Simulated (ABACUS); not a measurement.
# CoIr under changes of volume

One of the cells (12.708 Å³/atom); the others are scaled copies at fixed shape and fractional positions:

```
Ir Co
1.0
     2.67464    0.00000    0.00000
    -1.33732    2.31631    0.00000
     0.00000    0.00000    4.10252
Ir Co
1 1
Direct
  0.66667 0.33333 0.50000
  0.00000 0.00000 0.00000
```

The cell comes from a database or a generator and needn't be the stable form of this composition.

| Item | Value |
| --- | --- |
| Program | ABACUS 3.10.1 |
| Functional | PBE |
| Potentials or basis | PseudoDojo NC SR 0.4.1 PBE standard |
| Cutoff | 1320 eV |
| Density cutoff | 5279 eV |
| Basis | plane waves |
| k mesh | 11 × 11 × 7 |
| Occupations | fermi-dirac, width 0.05 eV |
| Spin | collinear spin, ferromagnetic start |
| Starting moments | [0.6, 2.0] μB |

| volume (Å³/atom) | energy over the lowest point (meV/atom) | pressure (GPa) | moment (μB per cell) |
| --- | --- | --- | --- |
| 11.946 | 76.43 | 24.7 | 1.46 |
| 12.200 | 43.18 | 17.9 | 1.66 |
| 12.454 | 19.64 | 11.7 | 1.83 |
| 12.708 | 5.49 | 6.0 | 1.95 |
| 12.962 | 0.00 | 0.9 | 2.05 |
| 13.216 | 2.19 | -3.8 | 2.15 |
| 13.471 | ? | ? | ? |

Q: What does the run at 13.471 Å³/atom give?

A: Energy over the lowest point 11.18 meV/atom; pressure -7.9 GPa; moment 2.23 μB per cell.

Worked out: A Birch-Murnaghan fit of order 3 (a polynomial in V^(-2/3)) to the other rows has its minimum at 13.01 Å³/atom with B0 = V·E''(V) = 252 GPa and B' = 2.9 at fixed shape and positions, which overstates the stiffness. It gives 11.91 meV/atom at 13.471 Å³/atom, against the run's 11.18, and -dE/dV = -8.3 GPa, against -7.9. A parabola through the other rows of the moment, of slope 0.149 μB per Å³/atom there, extrapolates to 2.19 μB, against the run's 2.23.

Energies are extrapolated to zero smearing.

Cost: 7 timed runs behind this (PBE equation of state; inputs of 2 atoms) needed 19 to 52 s of wall time each (median 26 s), on 4 MPI ranks of Intel Xeon 6975P-C (Granite Rapids). Launch command: `OMP_NUM_THREADS=1 mpirun -np 4 abacus > log`. The hosts were shared with other jobs, which can slow a run.
